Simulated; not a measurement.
# ZrBr3: one candidate of a structure search

Where does this trial cell of ZrBr3 go when cell and atoms are let free?

Computed with an electronic-structure code (DFT PBE, scalar-relativistic, plane waves, PAW, unless a step's input says otherwise).

1 further run of the same task is left out (it didn't finish).

### 1 The structure to begin with

It takes space group P4/mmm (No. 123, tetragonal). Conventional cell: a = 3.892 Å, b = 3.892 Å, c = 10.176 Å, α = 90.00°, β = 90.00°, γ = 90.00°. Around Zr (site symmetry 4/mmm) lie 8 Br at 3.66 Å and 4 Zr at 3.89 Å. Br (site symmetry 4mm) is surrounded by 4 Zr at 3.66 Å. Br (site symmetry 4/mmm) is surrounded by 12 Br at 3.83 to 3.89 Å.

Coordinates:

```cif
data_structure
_symmetry_space_group_name_H-M 'P 1'
_symmetry_Int_Tables_number 1
_cell_length_a 3.8916
_cell_length_b 3.8916
_cell_length_c 10.1757
_cell_angle_alpha 90.000
_cell_angle_beta 90.000
_cell_angle_gamma 90.000
_cell_volume 154.11
loop_
_atom_site_label
_atom_site_type_symbol
_atom_site_fract_x
_atom_site_fract_y
_atom_site_fract_z
_atom_site_occupancy
Zr1 Zr 0.00000 0.00000 0.00000 1
Br1 Br 0.50000 0.50000 0.76217 1
Br2 Br 0.00000 0.00000 0.50000 1
Br3 Br 0.50000 0.50000 0.23783 1
```

Recipe of the guess: species swapped into a database cell of Tm3Mg (P4/mmm, No. 123), with Br on the Tm sites and Zr on the Mg sites. Its size is a rough estimate.

### 2 The guess as it stands, on a coarse mesh

The input, input.yaml:

```yaml
crystal:
  lattice:
    - [3.89164869, 0.0, 0.0]
    - [0.0, 3.89164869, 0.0]
    - [0.0, 0.0, 10.1756602]
  atoms:
    - { symbol: Zr, position: [0.0, 0.0, 0.0] }
    - { symbol: Br, position: [0.5, 0.5, 0.76216817] }
    - { symbol: Br, position: [0.0, 0.0, 0.5] }
    - { symbol: Br, position: [0.5, 0.5, 0.23783183] }
basis:
  ecutwfc: 420
kpoints:
  mp_grid: { grid: [4, 4, 2] }
hamiltonian:
  xc: pbe
scf:
  occupations: { method: gaussian, width: 0.1 }
  lower_state_search: "off"
output:
  forces: true
  stress: true
  eigenvalues: true
```

The run is started by

```sh
$ dft run input.yaml --threads 1 --pin off --max-ram 2560MiB --backend cpu --events-out ev --progress --plain --runs-dir out
```

What it wrote (excerpt; [...] marks lines left out):

```text
[...]
SCF converged after 9 iterations
Free energy (F): -12531.989604 eV
[...]
E sigma→0 (E₀):  -12531.957711 eV
Entropy (-TS):   -0.063785 eV (-15.946 meV/atom)
Fermi energy:    2.733076 eV
[...]
--- Forces (eV/Å), atoms counted from 1 ---
  atom   1  Zr    -0.00000000     0.00000000     0.00000000
  atom   2  Br     0.00000000     0.00000000     2.21586699
  atom   3  Br     0.00000000    -0.00000000     0.00000000
  atom   4  Br    -0.00000000     0.00000000    -2.21586699
[...]
--- Stress (GPa, compression-positive) ---
       -8.021776       0.000000       0.000000
        0.000000      -8.021776      -0.000000
        0.000000      -0.000000     -11.425571
  P = ⅓ Tr σ = -9.1564 GPa (-91.564 kbar)
--- Band table (eV; the first three rows and the last of 12) ---
  k-point 0: bands = ["-48.3724", "-26.4098", "-26.1573", "-26.1573", "-11.6895", "-11.6330", "-10.2648", "-1.0955", "0.0057", "1.1142", "1.1142", "1.1884", "1.1884", "1.7335", "2.0792", "2.1944", "2.7082", "2.7082", "3.4890", "3.7290", "3.7290"]
[...]
```

Run time: 6.2 s. Hardware: 1 thread of Intel Xeon at 2.50GHz (Skylake/Cascade Lake), shared host; peak memory 0.39 GiB.

Read-out: pressure -9.2 GPa, largest force 2.22 eV/Å, gap on this mesh none (metal). A guess like this is first relaxed loosely on the coarse mesh.

### 3 Rough relaxation on the coarse mesh

Edit input.yaml of step 2 so:

```diff
@@ -23 +23,6 @@
   eigenvalues: true
+relax:
+  adjacent_minimum: "off"
+  f_tol: 0.04
+  max_steps: 70
+  cell: { stress_tol: 0.4 }
```

The run is started by

```sh
$ dft run input.yaml --threads 1 --pin off --max-ram 2560MiB --backend cpu --events-out ev --progress --plain --runs-dir out
```

What it wrote:

```text
Warning: RAYON_NUM_THREADS=1 ignored (pool sized by the plan → 1); use --threads N
Engine: dft, x86_64-unknown-linux-gnu
Pseudopotentials: kind: paw
Pseudopotential: Zr, paw, valence charge 12, recommended cutoff 420 eV (normal), Zr.paw
Pseudopotential: Br, paw, valence charge 7, recommended cutoff 420 eV (normal), Br.paw
Functional definition: PBE
  parameter kappa = 0.804
  parameter beta = 0.06672455060314922
  exchange = pbe_x(kappa = kappa, mu = beta*pi^2/3)
  correlation = pbe_c(beta = beta)
Crystal: 4 atoms, lattice volume = 154.110 Å³
Basis set: ecut = 420 eV, 3027 PW (Γ), exchange–correlation on 54×54×144 points (8 copies of the dense FFT grid, shifted against one another)
Bands: 21, of which v1, the nominal top of the filled ones, is band 17 counted from 1 (16 counted from 0)
Symmetry: 16 space group operations
Space group: P4/mmm (ITA 123), of the structure as read, at distance tolerance 5.4e-5 Å
k-points: 12 of 32
Non-local potential: Zr, projectors of the file, l = 0: 3, l = 1: 2, l = 2: 2, l = 3: 2
Non-local potential: Br, projectors of the file, l = 0: 2, l = 1: 2, l = 2: 2
PAW form: soft (Blöchl's): semilocal exchange-correlation on the pseudo side does not see the compensation charge
PAW one-centre angular grid: Zr, 590 points (default); XC on 64 Gauss nodes
PAW one-centre angular grid: Br, 110 points (default); XC on 64 Gauss nodes
Initial density: superposition of atomic densities (neutral atoms: chi_scale 0, normalization atom), corrected by the library's trained network
Initial wavefunctions: pseudopotential atomic-orbital guess
Functional: x = pbe(κ = 0.804, μ = 0.2195149727645171), c = pbe(β = 0.06672455060314922)
SCF iter   1: F=—  HF=-12531.993580 eV  |F-HF|=—  |Δ(HF+E_count)|=         —  Δρ=6.22e-3  dr2=2.88e-1  ethr=1.77e-3  ⟨swp⟩=6.3  Hψ=1241  notcnv=0
preconditioner: auto → Kerker (q_TF=auto, 2.110 Å⁻¹)  [metal: Δε(μ)=0.044 eV  Ē_g=5.333 eV  σ=0.100 eV  W_gap=0.24  n_scr=26 (ndim 8)  ℏωp=15.0 eV  f_vac=0.007  D(μ)=12.28/eV (n_scr^D=144)]
SCF iter   2: F=—  HF=-12531.988930 eV  |F-HF|=—  |Δ(HF+E_count)|=   4.65e-3  Δρ=2.41e-3  dr2=2.24e-2  ethr=8.72e-4  ⟨swp⟩=1.1  Hψ=349  notcnv=0
SCF iter   3: F=—  HF=-12531.989327 eV  |F-HF|=—  |Δ(HF+E_count)|=   3.97e-4  Δρ=1.19e-3  dr2=6.84e-3  ethr=6.80e-5  ⟨swp⟩=1.0  Hψ=252  notcnv=0
SCF iter   4: F=—  HF=-12531.989571 eV  |F-HF|=—  |Δ(HF+E_count)|=   2.44e-4  Δρ=3.30e-4  dr2=3.34e-4  ethr=2.07e-5  ⟨swp⟩=1.1  Hψ=262  notcnv=0
SCF iter   5: F=—  HF=-12531.989612 eV  |F-HF|=—  |Δ(HF+E_count)|=   4.12e-5  Δρ=1.53e-4  dr2=5.18e-5  ethr=1.01e-6  ⟨swp⟩=2.7  Hψ=441  notcnv=0
SCF iter   6: F=—  HF=-12531.989601 eV  |F-HF|=—  |Δ(HF+E_count)|=   1.13e-5  Δρ=7.27e-5  dr2=2.03e-5  ethr=1.57e-7  ⟨swp⟩=2.8  Hψ=468  notcnv=0
SCF iter   7: F=—  HF=-12531.989603 eV  |F-HF|=—  |Δ(HF+E_count)|=   2.13e-6  Δρ=2.66e-5  dr2=4.19e-6  ethr=6.14e-8  ⟨swp⟩=2.0  Hψ=388  notcnv=0
SCF iter   8: F=—  HF=-12531.989604 eV  |F-HF|=—  |Δ(HF+E_count)|=   6.78e-7  Δρ=5.59e-6  dr2=1.11e-7  ethr=1.27e-8  ⟨swp⟩=1.6  Hψ=272  notcnv=0
SCF iter   9: F=-12531.989604 eV  HF=-12531.989604 eV  |F-HF|=5.35e-9  |Δ(HF+E_count)|=   9.03e-8  Δρ=1.63e-6  dr2=9.78e-9  ethr=3.03e-10  ⟨swp⟩=4.6  Hψ=882  notcnv=0
SCF 1 converged in 9 iterations: F = -12531.989604 eV  dr2 = 9.78e-9
relax step   1: F+E_penalty+E_count = -12531.98960385 eV  Δ(F+E_penalty+E_count) = +0.000e0 eV  max|allowed force component| = 2.216e0 eV/Å  Δτ_max = 0.0000 Å  P = -9.156 GPa  Ω = 154.110 Å³  (9 SCF iters, dr2 threshold 1.00e-7 eV, accepted)
Crystal: 4 atoms, lattice volume = 142.637 Å³
Basis set: ecut = 420 eV, 2777 PW (Γ), exchange–correlation on 54×54×144 points (8 copies of the dense FFT grid, shifted against one another)
Initial density: handed on by an earlier stage of this run
Initial wavefunctions: those handed on with the density
SCF iter   1: F=—  HF=-12533.614145 eV  |F-HF|=—  |Δ(HF+E_count)|=         —  Δρ=1.30e-2  dr2=1.11e0  ethr=3.10e-3  ⟨swp⟩=5.8  Hψ=1071  notcnv=0
preconditioner: auto → Kerker (q_TF=auto, 2.138 Å⁻¹)  [metal: Δε(μ)=0.014 eV  Ē_g=5.677 eV  σ=0.100 eV  W_gap=0.08  n_scr=26 (ndim 8)  ℏωp=15.5 eV  f_vac=0.008  D(μ)=10.89/eV (n_scr^D=118)]
SCF iter   2: F=—  HF=-12533.559248 eV  |F-HF|=—  |Δ(HF+E_count)|=   5.49e-2  Δρ=6.30e-3  dr2=1.98e-1  ethr=3.10e-3  ⟨swp⟩=1.0  Hψ=348  notcnv=0
SCF iter   3: F=—  HF=-12533.531088 eV  |F-HF|=—  |Δ(HF+E_count)|=   2.82e-2  Δρ=1.86e-3  dr2=1.72e-2  ethr=6.00e-4  ⟨swp⟩=1.3  Hψ=256  notcnv=0
SCF iter   4: F=—  HF=-12533.527743 eV  |F-HF|=—  |Δ(HF+E_count)|=   3.34e-3  Δρ=6.27e-4  dr2=2.48e-3  ethr=5.21e-5  ⟨swp⟩=1.6  Hψ=276  notcnv=0
SCF iter   5: F=—  HF=-12533.527498 eV  |F-HF|=—  |Δ(HF+E_count)|=   2.45e-4  Δρ=5.57e-4  dr2=1.36e-3  ethr=7.50e-6  ⟨swp⟩=2.4  Hψ=473  notcnv=0
SCF iter   6: F=—  HF=-12533.527542 eV  |F-HF|=—  |Δ(HF+E_count)|=   4.34e-5  Δρ=3.18e-4  dr2=4.53e-4  ethr=4.12e-6  ⟨swp⟩=1.0  Hψ=292  notcnv=0
SCF iter   7: F=—  HF=-12533.527567 eV  |F-HF|=—  |Δ(HF+E_count)|=   2.54e-5  Δρ=1.31e-4  dr2=9.73e-5  ethr=1.37e-6  ⟨swp⟩=1.0  Hψ=252  notcnv=0
SCF iter   8: F=—  HF=-12533.527579 eV  |F-HF|=—  |Δ(HF+E_count)|=   1.23e-5  Δρ=1.93e-5  dr2=8.20e-7  ethr=2.95e-7  ⟨swp⟩=1.1  Hψ=253  notcnv=0
SCF iter   9: F=-12533.527579 eV  HF=-12533.527579 eV  |F-HF|=2.76e-8  |Δ(HF+E_count)|=   2.19e-7  Δρ=6.48e-6  dr2=9.98e-8  ethr=1.21e-9  ⟨swp⟩=6.0  Hψ=1190  notcnv=0
the search or the solves at the SCF's close seem to have found levels that the self-consistency loop had missed (the run counts 1). By its estimate they hold under 1e-12 electrons; where the run keeps them, the occupations were computed again with them
SCF 2 converged in 9 iterations: F = -12533.527579 eV  dr2 = 9.98e-8
relax step   2: F+E_penalty+E_count = -12533.52757944 eV  Δ(F+E_penalty+E_count) = -1.538e0 eV  max|allowed force component| = 2.110e0 eV/Å  Δτ_max = 0.1952 Å  P = -9.627 GPa  Ω = 142.637 Å³  energy of the carried Pulay correction = +5.427e-4 eV  (9 SCF iters, dr2 threshold 4.00e-7 eV, accepted)
Crystal: 4 atoms, lattice volume = 129.334 Å³
Basis set: ecut = 420 eV, 2511 PW (Γ), exchange–correlation on 54×54×144 points (8 copies of the dense FFT grid, shifted against one another)
SCF iter   1: F=—  HF=-12535.225213 eV  |F-HF|=—  |Δ(HF+E_count)|=         —  Δρ=2.40e-2  dr2=4.56e0  ethr=3.10e-3  ⟨swp⟩=5.7  Hψ=1109  notcnv=0
preconditioner: auto → Kerker (q_TF=auto, 2.173 Å⁻¹)  [metal: Δε(μ)=0.025 eV  Ē_g=6.280 eV  σ=0.100 eV  W_gap=0.14  n_scr=26 (ndim 8)  ℏωp=16.3 eV  f_vac=0.009  D(μ)=6.93/eV (n_scr^D=56)]
SCF iter   2: F=—  HF=-12535.075207 eV  |F-HF|=—  |Δ(HF+E_count)|=   1.50e-1  Δρ=1.06e-2  dr2=4.54e-1  ethr=3.10e-3  ⟨swp⟩=1.0  Hψ=348  notcnv=0
SCF iter   3: F=—  HF=-12535.050880 eV  |F-HF|=—  |Δ(HF+E_count)|=   2.43e-2  Δρ=4.52e-3  dr2=7.81e-2  ethr=1.38e-3  ⟨swp⟩=1.0  Hψ=252  notcnv=0
SCF iter   4: F=—  HF=-12535.034553 eV  |F-HF|=—  |Δ(HF+E_count)|=   1.63e-2  Δρ=2.12e-3  dr2=4.12e-2  ethr=2.37e-4  ⟨swp⟩=2.0  Hψ=296  notcnv=0
SCF iter   5: F=—  HF=-12535.032697 eV  |F-HF|=—  |Δ(HF+E_count)|=   1.86e-3  Δρ=1.22e-3  dr2=7.72e-3  ethr=1.25e-4  ⟨swp⟩=1.1  Hψ=349  notcnv=0
SCF iter   6: F=—  HF=-12535.032633 eV  |F-HF|=—  |Δ(HF+E_count)|=   6.36e-5  Δρ=7.52e-4  dr2=3.17e-3  ethr=2.34e-5  ⟨swp⟩=1.2  Hψ=255  notcnv=0
SCF iter   7: F=—  HF=-12535.032597 eV  |F-HF|=—  |Δ(HF+E_count)|=   3.67e-5  Δρ=7.99e-5  dr2=1.91e-5  ethr=9.61e-6  ⟨swp⟩=1.2  Hψ=255  notcnv=0
SCF iter   8: F=—  HF=-12535.032613 eV  |F-HF|=—  |Δ(HF+E_count)|=   1.62e-5  Δρ=2.71e-5  dr2=3.03e-6  ethr=5.78e-8  ⟨swp⟩=2.1  Hψ=374  notcnv=0
SCF iter   9: F=—  HF=-12535.032614 eV  |F-HF|=—  |Δ(HF+E_count)|=   1.52e-6  Δρ=1.47e-5  dr2=1.93e-6  ethr=9.19e-9  ⟨swp⟩=2.2  Hψ=384  notcnv=0
SCF iter  10: F=-12535.032614 eV  HF=-12535.032614 eV  |F-HF|=4.32e-8  |Δ(HF+E_count)|=   1.10e-7  Δρ=2.69e-6  dr2=5.66e-8  ethr=1.21e-9  ⟨swp⟩=4.2  Hψ=1031  notcnv=0
the search or the solves at the SCF's close seem to have found levels that the self-consistency loop had missed (the run counts 1). By its estimate they hold under 1e-12 electrons; where the run keeps them, the occupations were computed again with them
SCF 3 converged in 10 iterations: F = -12535.032614 eV  dr2 = 5.66e-8
relax step   3: F+E_penalty+E_count = -12535.03261435 eV  Δ(F+E_penalty+E_count) = -1.505e0 eV  max|allowed force component| = 1.613e0 eV/Å  Δτ_max = 0.1983 Å  P = -8.980 GPa  Ω = 129.334 Å³  energy of the carried Pulay correction = +1.227e-3 eV  (10 SCF iters, dr2 threshold 4.00e-7 eV, accepted)
[... 15 lines left out ...]
relax step   4: F+E_penalty+E_count = -12536.17616315 eV  Δ(F+E_penalty+E_count) = -1.144e0 eV  max|allowed force component| = 3.673e-1 eV/Å  Δτ_max = 0.1949 Å  P = -5.100 GPa  Ω = 113.497 Å³  energy of the carried Pulay correction = +2.131e-3 eV  (11 SCF iters, dr2 threshold 4.00e-7 eV, accepted)
[... 15 lines left out ...]
relax step   5: F+E_penalty+E_count = -12536.43386555 eV  Δ(F+E_penalty+E_count) = -2.577e-1 eV  max|allowed force component| = 3.681e-1 eV/Å  Δτ_max = 0.0558 Å  P = +1.355 GPa  Ω = 101.111 Å³  energy of the carried Pulay correction = +2.916e-3 eV  (10 SCF iters, dr2 threshold 4.00e-7 eV, accepted)
[... 11 lines left out ...]
relax step   6: F+E_penalty+E_count = -12536.45197307 eV  Δ(F+E_penalty+E_count) = -1.811e-2 eV  max|allowed force component| = 8.876e-2 eV/Å  Δτ_max = 0.0351 Å  P = -0.009 GPa  Ω = 102.503 Å³  energy of the carried Pulay correction = +2.824e-3 eV  (6 SCF iters, dr2 threshold 4.00e-7 eV, accepted)
[... 11 lines left out ...]
relax step   7: F+E_penalty+E_count = -12536.45461621 eV  Δ(F+E_penalty+E_count) = -2.643e-3 eV  max|allowed force component| = 4.312e-2 eV/Å  Δτ_max = 0.0137 Å  P = +0.121 GPa  Ω = 102.828 Å³  energy of the carried Pulay correction = +2.803e-3 eV  (6 SCF iters, dr2 threshold 4.00e-7 eV, accepted)
[... 13 lines left out ...]
relax step   8: F+E_penalty+E_count = -12536.45877028 eV  Δ(F+E_penalty+E_count) = -4.154e-3 eV  max|allowed force component| = 3.156e-2 eV/Å  Δτ_max = 0.0424 Å  P = +0.094 GPa  Ω = 104.769 Å³  energy of the carried Pulay correction = +2.677e-3 eV  (8 SCF iters, dr2 threshold 1.16e-7 eV, accepted)
Basis set: ecut = 420 eV, 2063 PW (Γ), exchange–correlation on 48×48×128 points (8 copies of the dense FFT grid, shifted against one another)
Initial wavefunctions: pseudopotential atomic-orbital guess (no wavefunctions were taken with the density)
iter 1 solved again at ethr=3.44e-7 eV; its pass at ethr=3.10e-3 eV (dr2=1.14e-4 eV) is discarded
SCF iter   1: F=—  HF=-12536.456313 eV  |F-HF|=—  |Δ(HF+E_count)|=         —  Δρ=1.49e-4  dr2=2.74e-6  ethr=3.44e-7  ⟨swp⟩=4.1  Hψ=2241  notcnv=0
preconditioner: auto → Kerker (q_TF=auto, 2.250 Å⁻¹)  [metal: Δε(μ)=0.015 eV  Ē_g=8.388 eV  σ=0.100 eV  W_gap=0.08  n_scr=18 (ndim 8)  ℏωp=18.1 eV  f_vac=0.001  D(μ)=5.97/eV (n_scr^D=56)]
SCF iter   2: F=—  HF=-12536.456294 eV  |F-HF|=—  |Δ(HF+E_count)|=   1.92e-5  Δρ=8.01e-5  dr2=8.80e-7  ethr=8.31e-9  ⟨swp⟩=2.3  Hψ=384  notcnv=0
SCF iter   3: F=—  HF=-12536.456298 eV  |F-HF|=—  |Δ(HF+E_count)|=   4.45e-6  Δρ=7.13e-6  dr2=2.20e-8  ethr=2.67e-9  ⟨swp⟩=2.0  Hψ=398  notcnv=0
SCF iter   4: F=—  HF=-12536.456298 eV  |F-HF|=—  |Δ(HF+E_count)|=   2.28e-8  Δρ=1.50e-6  dr2=7.58e-9  ethr=6.67e-11  ⟨swp⟩=2.2  Hψ=394  notcnv=0
iter 5 did not close the SCF: its close was put off for the readings that it lacked (scf_convergence_deferred on its scf_iter line)
SCF iter   5: F=-12536.456298 eV  HF=-12536.456298 eV  |F-HF|=5.35e-10  |Δ(HF+E_count)|=  5.28e-11  Δρ=5.90e-7  dr2=9.92e-10  ethr=2.30e-11  ⟨swp⟩=1.3  Hψ=277  notcnv=0
SCF iter   6: F=-12536.456298 eV  HF=-12536.456298 eV  |F-HF|=4.00e-11  |Δ(HF+E_count)|=  1.16e-10  Δρ=1.25e-7  dr2=7.73e-11  ethr=3.01e-12  ⟨swp⟩=3.3  Hψ=1102  notcnv=0
SCF 9 converged in 6 iterations: F = -12536.456298 eV  dr2 = 7.73e-11
relax step   9: F+E_penalty+E_count = -12536.45629821 eV  Δ(F+E_penalty+E_count) = +2.472e-3 eV  max|allowed force component| = 3.184e-2 eV/Å  Δτ_max = 0.0000 Å  P = +0.088 GPa  Ω = 104.769 Å³  stress off target by 2.43e-1 GPa  SCF on the basis re-selected at this cell (its energy is not comparable with the rows above)  (6 SCF iters)
basis re-selected at this cell: Δ(F+E_penalty+E_count) = +2.472e-3 eV, ΔP = -0.006 GPa vs the last step (what re-selecting the basis moved, of the pressure what is left beyond the Pulay correction that the steps carried, after the strain that the cell walked since its last selection, with what the two solves' SCF thresholds leave and, on support functions, any second-order correction that the steps lacked; it is no measure of the basis error at this ecutwfc). The dense FFT grid was sized anew with the basis: this SCF ran on 24×24×64 points, the steps before it on 27×27×72, so part of this shift can come from that change (see relax.cell in the input reference). This SCF's stress stands 2.43e-1 GPa from its target on what of the cell is left free (relax.cell.stress_tol is 4.00e-1 GPa) and its largest allowed force component is 3.18e-2 eV/Å (relax.f_tol is 4.00e-2 eV/Å): within both
SCF converged after 6 iterations
Free energy (F): -12536.456298 eV
Harris-Foulkes:  -12536.456298 eV  (|F-HF|=4.00e-11)
Internal energy: -12536.426458 eV  (E = F + TS)
E sigma→0 (E₀):  -12536.441378 eV
Entropy (-TS):   -0.029840 eV (-7.460 meV/atom)
Fermi energy:    7.356935 eV
--- Per-component energies (eV) ---
  E_band       = -193.909190
  E_kinetic    = 731.932310
  E_local      = -2127.743717  (includes V_loc(G=0)·N_el)
  E_nonlocal   = 291.102627
  E_hartree    = 763.143848
  E_xc         = -953.385914
  E_vxc        = -499.745682  (∫ρ·V_xc dr)
  E_paw        = -9694.641873  (= ΣΔE_a)
  E_vpaw       = -115.742762  (= ΣTr[D̂ρ^β])
  E_aug_tail   = 0.000028  (compensation charges beyond the density's cutoff)
  E_ewald      = -1546.833767
  E_smearing   = -0.029840  (= −TS)
  E_closure    = 0.000000  (closes the sum)
  Σ components = -12536.456298   (vs F -12536.456298, Δ=0.00e0)
--- Forces (eV/Å), atoms counted from 1 ---
  atom   1  Zr     0.00000000     0.00000000     0.00000000
  atom   2  Br    -0.00000000    -0.00000000    -0.03183664
  atom   3  Br     0.00000000     0.00000000     0.00000000
  atom   4  Br     0.00000000     0.00000000     0.03183664
  max |Σ_I F_I| component: 4.93e-32 eV/Å
--- Stress (GPa, compression-positive) ---
        0.010811      -0.000000       0.000000
       -0.000000       0.010811      -0.000000
        0.000000      -0.000000       0.242899
  P = ⅓ Tr σ = 0.0882 GPa (0.882 kbar)
--- Band table (eV; the first three rows and the last of 12) ---
  k-point 0: bands = ["-42.7115", "-20.8175", "-20.5764", "-20.5764", "-10.2489", "-9.5755", "-7.0341", "0.3700", "2.9116", "3.5632", "3.5632", "4.0136", "4.0136", "4.8901", "5.5558", "7.2309", "7.2309", "7.3636", "9.3686", "10.0096", "10.2903"]
  k-point 1: bands = ["-42.7115", "-20.8175", "-20.5764", "-20.5764", "-10.2451", "-9.5822", "-7.0277", "0.2747", "3.3335", "3.5604", "3.5604", "4.0176", "4.0176", "4.8901", "5.0051", "7.2262", "7.2262", "7.4084", "9.3686", "10.2998", "10.2998"]
  k-point 2: bands = ["-42.6954", "-20.7959", "-20.7796", "-20.5562", "-9.8474", "-9.4317", "-6.7793", "0.8712", "1.5426", "1.9886", "3.2497", "3.7405", "4.0296", "5.2632", "5.5298", "6.0355", "7.4227", "8.1834", "9.2002", "9.3238", "9.4520"]
  k-point 11: bands = ["-42.6485", "-20.9155", "-20.9155", "-20.6900", "-9.1643", "-8.6325", "-5.9858", "0.5928", "0.5928", "1.2539", "1.2539", "1.3430", "4.2834", "4.5667", "4.5667", "6.0489", "7.4820", "9.6671", "9.6671", "10.1727", "11.0173"]
--- Relaxed structure (8 steps of the walk, 8 accepted, 1 SCFs on fresh bases) ---
  F+E_penalty+E_count = -12536.45629821 eV   max|allowed force component| = 3.184e-2 eV/Å   (the final SCF, on the basis selected at the relaxed cell)
  cell:  # Å, volume = 104.7692 Å³
    - [3.322488353983717, 1.2669092761884565e-33, 4.8754163869873014e-33]
    - [3.363862560914178e-33, 3.322488353983717, -8.125693978312168e-34]
    - [7.813265594360721e-33, -2.124659942326161e-33, 9.490881408038769]
  atoms:
    - { symbol: Zr, position: [1.4285750667688137e-33, 3.93687210519441e-34, 6.392914962817868e-19] }
    - { symbol: Br, position: [0.5, 0.5, 0.8275366072179725] }
    - { symbol: Br, position: [-1.0954379254710208e-33, -4.08862484777127e-35, 0.49999999999999994] }
    - { symbol: Br, position: [0.5, 0.5, 0.17246339278202755] }
```

Wall time 63 s (1 thread of Intel Xeon at 2.50GHz (Skylake/Cascade Lake), shared host); peak memory 0.41 GiB.

Step by step:

```csv
step,E - E(step 1) (eV/cell),largest force component (eV/Å),pressure (GPa),volume (Å³)
1,0.0000,2.2159,-9.16,154.11
2,-1.5380,2.1101,-9.63,142.64
3,-3.0430,1.6133,-8.98,129.33
4,-4.1866,0.3673,-5.10,113.50
5,-4.4443,0.3681,1.35,101.11
6,-4.4624,0.0888,-0.01,102.50
7,-4.4650,0.0431,0.12,102.83
8,-4.4692,0.0316,0.09,104.77
9,-4.4667,0.0318,0.09,104.77
```

Step 1 is the start. Step 9 repeats the geometry before it on a plane-wave basis chosen anew for that cell, so its energy need not be comparable with the rows above.

|  | before | after | change |
| --- | --- | --- | --- |
| a (Å) | 3.892 | 3.322 | -14.6 % |
| b (Å) | 3.892 | 3.322 | -14.6 % |
| c (Å) | 10.176 | 9.491 | -6.7 % |
| volume (Å³/atom) | 38.53 | 26.19 | -32.0 % |
| shortest distance (Å) | 3.665 | 2.863 | -21.9 % |
| space group (0.01 Å) | P4/mmm | P4/mmm | same |

The run keeps the 16 symmetry operations of the start, so it could not have lowered the symmetry.

[end of part 1 of 3]
